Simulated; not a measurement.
# CH6B2Si: a spread of methods and bases, part 2 of 2

Gaussian basis; the settings change from run to run.

### Step 6. PBEsol/aug-pcseg-2

Options: unrestricted orbitals, relativity set to none.

File in.yaml:

```yaml
crystal:
  periodic: [false, false, false]
  atoms:
    - {symbol: C, position_ang: [-1.269885, 0.749670, -0.885936]}
    - {symbol: B, position_ang: [-0.430664, -0.449623, -0.447586]}
    - {symbol: B, position_ang: [0.495986, -1.531298, 0.083631]}
    - {symbol: Si, position_ang: [1.367471, -0.186576, 1.068495]}
    - {symbol: H, position_ang: [-0.907217, 1.675891, -0.431181]}
    - {symbol: H, position_ang: [-1.230792, 0.874550, -1.972448]}
    - {symbol: H, position_ang: [-2.316623, 0.621949, -0.593568]}
    - {symbol: H, position_ang: [0.829540, -2.667487, 0.130155]}
    - {symbol: H, position_ang: [1.018299, 1.258163, 1.072451]}
    - {symbol: H, position_ang: [2.526983, -0.396438, 1.978985]}
basis:
  gaussian: {orbitals: aug-pcseg-2}
magnetization: {spin_polarized: true, initial_magnetization: 0}
hamiltonian: {xc: {name: PBEsol}, pseudopotentials: {relativity: none}}
output: {forces: true}
```

The run is started by

```console
> dft run in.yaml --threads 2 --pin off --events-out ev --progress --plain --max-ram 4352MiB
```

The program printed, cut to the lines that bear on the results:

```text
Functional definition: PBEsol
  name "PBEsol"
  cite "Perdew et al., Phys. Rev. Lett. 100, 136406 (2008) doi:10.1103/PhysRevLett.100.136406"
  cite "Perdew, Burke & Ernzerhof, Phys. Rev. Lett. 77, 3865 (1996) doi:10.1103/PhysRevLett.77.3865"
  parent pbesol
[...]
1296 factors; their error is unknown
[...]
mean field -10329.19428398 eV, -379.5908885569 hartree, gradient 2.9e-5 eV, S^2 0.000000; 0 other end points of the search recorded, 0 dependent functions left out
[...]
reference -10329.19434771 eV, -379.5908908989 hartree; 18, 18 occupied and 308, 308 virtual orbitals, 1296 factors
Total energy: -10329.19434771 eV, -379.5908908989 hartree
Atom 0 at    -1.269885     0.749670    -0.885936 Å, force     0.199807    -0.299746     0.100065 eV/Å
Atom 1 at    -0.430664    -0.449623    -0.447586 Å, force     0.039593     0.139781     0.061579 eV/Å
Atom 2 at     0.495986    -1.531298     0.083631 Å, force    -0.079028     0.023719    -0.058720 eV/Å
Atom 3 at     1.367471    -0.186576     1.068495 Å, force    -0.176256    -0.095538    -0.162017 eV/Å
Atom 4 at    -0.907217     1.675891    -0.431181 Å, force     0.097634     0.272129     0.127466 eV/Å
Atom 5 at    -1.230792     0.874550    -1.972448 Å, force     0.004006     0.045163    -0.303046 eV/Å
Atom 6 at    -2.316623     0.621949    -0.593568 Å, force    -0.295148    -0.025908     0.077327 eV/Å
Atom 7 at     0.829540    -2.667487     0.130155 Å, force     0.092666    -0.220847     0.030527 eV/Å
Atom 8 at     1.018299     1.258163     1.072451 Å, force    -0.057218     0.200220    -0.007097 eV/Å
Atom 9 at     2.526983    -0.396438     1.978985 Å, force     0.173943    -0.038972     0.133916 eV/Å
Dipole moment:    -0.162457     0.386033    -0.052746 e Å
```

Wall time 11 s (2 threads of Arm Neoverse V2, shared host); peak memory 0.47 GiB.

Largest force 0.374 eV/Å, dipole 2.03 D, ⟨S²⟩ 0.000.

### Step 7. B2PLYP/def2-mTZVPP

This run has charge +1, multiplicity 2, the search for lower states set to light.

in.yaml: that of step 6 with these lines changed.

```diff
@@ -14,5 +14,7 @@
 basis:
-  gaussian: {orbitals: aug-pcseg-2}
-magnetization: {spin_polarized: true, initial_magnetization: 0}
-hamiltonian: {xc: {name: PBEsol}, pseudopotentials: {relativity: none}}
+  gaussian: {orbitals: def2-mTZVPP}
+total_charge: 1
+magnetization: {spin_polarized: true, initial_magnetization: 1}
+hamiltonian: {xc: {name: B2PLYP}}
+scf: {lower_state_search: light}
 output: {forces: true}
```

The command is unchanged.

The program printed, cut to the lines that bear on the results:

```text
Functional definition: B2PLYP
  name "B2PLYP"
  cite "Grimme, J. Chem. Phys. 124, 034108 (2006) doi:10.1063/1.2148954"
  cite "Becke, Phys. Rev. A 38, 3098 (1988) doi:10.1103/PhysRevA.38.3098"
  cite "Lee, Yang & Parr, Phys. Rev. B 37, 785 (1988) doi:10.1103/PhysRevB.37.785"
[...]
1070 factors; integrals over basis functions are off by at most 1.2e-3 eV
[...]
mean field -10345.32978623 eV, -380.1838573277 hartree, gradient 4.4e-6 eV, S^2 0.752957; 0 other end points of the search recorded, 0 dependent functions left out
8 core orbitals not correlated: weight in the atoms' cores, before any rotation towards them, 1.000 or more for the frozen orbitals, at most 0.000 for the correlated occupied ones
reference -10345.32995703 eV, -380.1838636044 hartree; 10, 9 occupied and 96, 97 virtual orbitals, 1070 factors
second order -13.01049403 eV of doubles, -0.00000000 eV of singles
[...]
Atom 0 at    -1.269885     0.749670    -0.885936 Å, force     0.621298    -0.430952     0.403667 eV/Å
Atom 1 at    -0.430664    -0.449623    -0.447586 Å, force    -2.187700     0.973983    -1.579009 eV/Å
Atom 2 at     0.495986    -1.531298     0.083631 Å, force     0.203056    -1.515338    -0.137922 eV/Å
Atom 3 at     1.367471    -0.186576     1.068495 Å, force     1.931531     1.288516     1.835710 eV/Å
Atom 4 at    -0.907217     1.675891    -0.431181 Å, force    -0.077770     0.032544    -0.053722 eV/Å
Atom 5 at    -1.230792     0.874550    -1.972448 Å, force    -0.006402    -0.080864    -0.044940 eV/Å
Atom 6 at    -2.316623     0.621949    -0.593568 Å, force    -0.031367    -0.085131    -0.011887 eV/Å
Atom 7 at     0.829540    -2.667487     0.130155 Å, force    -0.146705     0.232893    -0.077055 eV/Å
Atom 8 at     1.018299     1.258163     1.072451 Å, force    -0.041797    -0.343228    -0.103980 eV/Å
Atom 9 at     2.526983    -0.396438     1.978985 Å, force    -0.264147    -0.072423    -0.230862 eV/Å
Dipole moment:     0.031285     0.112281     0.048157 e Å
```

Run time: 9.5 s. Hardware: 2 threads of Arm Neoverse V2, shared host; peak memory 0.42 GiB.

Largest force 2.960 eV/Å, ⟨S²⟩ 0.753.

### Step 8. rPW86-PBE/def2-TZVP

This run has multiplicity 3, relativity set to scalar.

in.yaml: that of step 7 with these lines changed.

```diff
@@ -14,7 +14,4 @@
 basis:
-  gaussian: {orbitals: def2-mTZVPP}
-total_charge: 1
-magnetization: {spin_polarized: true, initial_magnetization: 1}
-hamiltonian: {xc: {name: B2PLYP}}
-scf: {lower_state_search: light}
-output: {forces: true}
+  gaussian: {orbitals: def2-TZVP}
+magnetization: {spin_polarized: true, initial_magnetization: 2}
+hamiltonian: {xc: {name: rPW86-PBE}, pseudopotentials: {relativity: scalar}}
```

Same command.

The program printed:

```text
Functional definition: rPW86-PBE
  name "rPW86-PBE"
  cite "Murray, Lee & Langreth, J. Chem. Theory Comput. 5, 2754 (2009) doi:10.1021/ct900365q"
  cite "Perdew, Burke & Ernzerhof, Phys. Rev. Lett. 77, 3865 (1996) doi:10.1103/PhysRevLett.77.3865"
  parent pbe
  exchange = rpw86_x
  correlation = pbe_c
1034 factors; their error is unknown
mean field evaluation 1: about -10377.0741 eV, gradient 5.0e1 eV
mean field evaluation 2: about -10327.4550 eV, gradient 9.1e1 eV
mean field evaluation 4: about -10390.3063 eV, gradient 1.5e1 eV
mean field evaluation 8: about -10391.9359 eV, gradient 3.0e-1 eV
mean field evaluation 16: about -10391.9111 eV, gradient 4.2e-3 eV
mean field evaluation 32: about -10391.7798 eV, gradient 1.3e0 eV
mean field -10391.91107181 eV, -381.8956879989 hartree, gradient 1.7e-5 eV, S^2 2.008637; 4 other end points of the search recorded, 0 dependent functions left out
reference -10391.91119683 eV, -381.8956925931 hartree; 19, 17 occupied and 147, 149 virtual orbitals, 1034 factors
Total energy: -10391.91119683 eV, -381.8956925931 hartree
Relativity: scalar
```

Wall time 13 s (2 threads of Arm Neoverse V2, shared host); peak memory 0.36 GiB.

⟨S²⟩ 2.009.

### Step 9. r2SCAN50/cc-pVDZ

This run has density fitting with def2-universal-jkfit.

in.yaml: that of step 8 with these lines changed.

```diff
@@ -14,4 +14,3 @@
 basis:
-  gaussian: {orbitals: def2-TZVP}
-magnetization: {spin_polarized: true, initial_magnetization: 2}
-hamiltonian: {xc: {name: rPW86-PBE}, pseudopotentials: {relativity: scalar}}
+  gaussian: {orbitals: cc-pVDZ, fitting: {mean_field: def2-universal-jkfit}}
+hamiltonian: {xc: {name: r2SCAN50}}
```

Same command.

The program printed, cut to the lines that bear on the results:

```text
Functional definition: r2SCAN50
  name "r2SCAN50"
  cite "Bursch, Neugebauer, Ehlert & Grimme, J. Chem. Phys. 156, 134105 (2022) doi:10.1063/5.0086040"
  cite "Furness, Kaplan, Ning, Perdew & Sun, J. Phys. Chem. Lett. 11, 8208 (2020) doi:10.1021/acs.jpclett.0c02405"
  cite "Furness, Kaplan, Ning, Perdew & Sun, J. Phys. Chem. Lett. 11, 9248 (2020) doi:10.1021/acs.jpclett.0c03077"
  parent r2scan
[...]
461 factors; integrals over basis functions are off by at most 3.3e-1 eV
[...]
mean field -10359.93640667 eV, -380.7206407279 hartree, gradient 3.4e-5 eV, S^2 0.000000; 0 other end points of the search recorded, 0 dependent functions left out
reference -10359.93641293 eV, -380.7206409580 hartree; 18, 18 occupied and 72, 72 virtual orbitals, 461 factors
Total energy: -10359.93641293 eV, -380.7206409580 hartree
```

It took 1.8 s on 2 threads of Arm Neoverse V2, shared host.

### Step 10. PBE/6-31++G**

in.yaml: that of step 9 with these lines changed.

```diff
@@ -14,3 +14,4 @@
 basis:
-  gaussian: {orbitals: cc-pVDZ, fitting: {mean_field: def2-universal-jkfit}}
-hamiltonian: {xc: {name: r2SCAN50}}
+  gaussian: {orbitals: "6-31++G**"}
+hamiltonian: {xc: {name: PBE}}
+output: {forces: true}
```

The command is unchanged.

The program printed, cut to the lines that bear on the results:

```text
Functional definition: PBE
  name "PBE"
  cite "Perdew, Burke & Ernzerhof, Phys. Rev. Lett. 77, 3865 (1996) doi:10.1103/PhysRevLett.77.3865"
  parent pbe
[...]
1145 factors; their error is unknown
[...]
mean field -10354.53818789 eV, -380.5222598469 hartree, gradient 4.8e-5 eV, S^2 0.000000; 0 other end points of the search recorded, 0 dependent functions left out
[...]
reference -10354.53827986 eV, -380.5222632266 hartree; 18, 18 occupied and 98, 98 virtual orbitals, 1145 factors
Total energy: -10354.53827986 eV, -380.5222632266 hartree
Atom 0 at    -1.269885     0.749670    -0.885936 Å, force     0.047178    -0.058695     0.023910 eV/Å
Atom 1 at    -0.430664    -0.449623    -0.447586 Å, force    -0.076975     0.029940    -0.054665 eV/Å
Atom 2 at     0.495986    -1.531298     0.083631 Å, force     0.017185    -0.332400    -0.053770 eV/Å
Atom 3 at     1.367471    -0.186576     1.068495 Å, force     0.035512     0.038414     0.037448 eV/Å
Atom 4 at    -0.907217     1.675891    -0.431181 Å, force     0.080588     0.306207     0.119979 eV/Å
Atom 5 at    -1.230792     0.874550    -1.972448 Å, force     0.000012     0.052022    -0.333227 eV/Å
Atom 6 at    -2.316623     0.621949    -0.593568 Å, force    -0.326561    -0.025157     0.081613 eV/Å
Atom 7 at     0.829540    -2.667487     0.130155 Å, force     0.074800    -0.203048     0.019473 eV/Å
Atom 8 at     1.018299     1.258163     1.072451 Å, force    -0.041315     0.226676     0.011129 eV/Å
Atom 9 at     2.526983    -0.396438     1.978985 Å, force     0.189577    -0.033960     0.148111 eV/Å
Dipole moment:    -0.183212     0.379581    -0.070794 e Å
```

It took 1.8 s on 2 threads of Arm Neoverse V2, shared host.

Largest force 0.339 eV/Å, dipole 2.05 D.

### Step 11. The runs in one table

```csv
level,charge,multiplicity,geometry,functions,energy (eV),time
PBE-QIDH/STO-3G,0,1,relaxed,30,-10228.852,0.35 s
HSE06/6-31G,0,1,relaxed,52,-10354.007,3.3 s
wB97X-V/def2-TZVPP,0,1,scaled,219,-10376.840,11 s
RPBE/x2c-TZVPPall,0,1,relaxed,219,-10381.129,23 s
PBEsol/aug-pcseg-2,0,1,relaxed,326,-10329.194,11 s
B2PLYP/def2-mTZVPP,1,2,relaxed,114,-10348.843,9.5 s
rPW86-PBE/def2-TZVP,0,3,relaxed,166,-10391.911,13 s
r2SCAN50/cc-pVDZ,0,1,relaxed,90,-10359.936,1.8 s
PBE/6-31++G**,0,1,relaxed,116,-10354.538,1.8 s
```

### Step 12. Results

This closing draws on all 2 parts.

| quantity | value |
| --- | --- |
| runs | 9 |
| quickest | PBE-QIDH/STO-3G, 0.35 s |
| slowest | RPBE/x2c-TZVPPall, 23 s |
| spread of total energies, same state and geometry | 152.3 eV |
| dipole, same state and geometry | 1.99 to 2.29 D |

What this shows: Run time spans a factor of 66, from PBE-QIDH/STO-3G to RPBE/x2c-TZVPPall. The jobs differ in tasks and options as well as level. Total energies at one charge and spin differ by 152 eV between levels, so only differences within one level mean anything. Some of these runs are scalar-relativistic and others not, which shifts the totals of all-electron atoms past neon by eV; core potentials, where a basis has them, take the core out of the total altogether. At the PBE0-D4/def2-TZVP geometry and in the same state, runs without warnings or point charges leave forces up to 0.62 eV/Å (HSE06/6-31G), against 1.6 eV/Å where the atoms were moved. At that geometry and state the dipole changes by 15 % between the lowest and highest value.
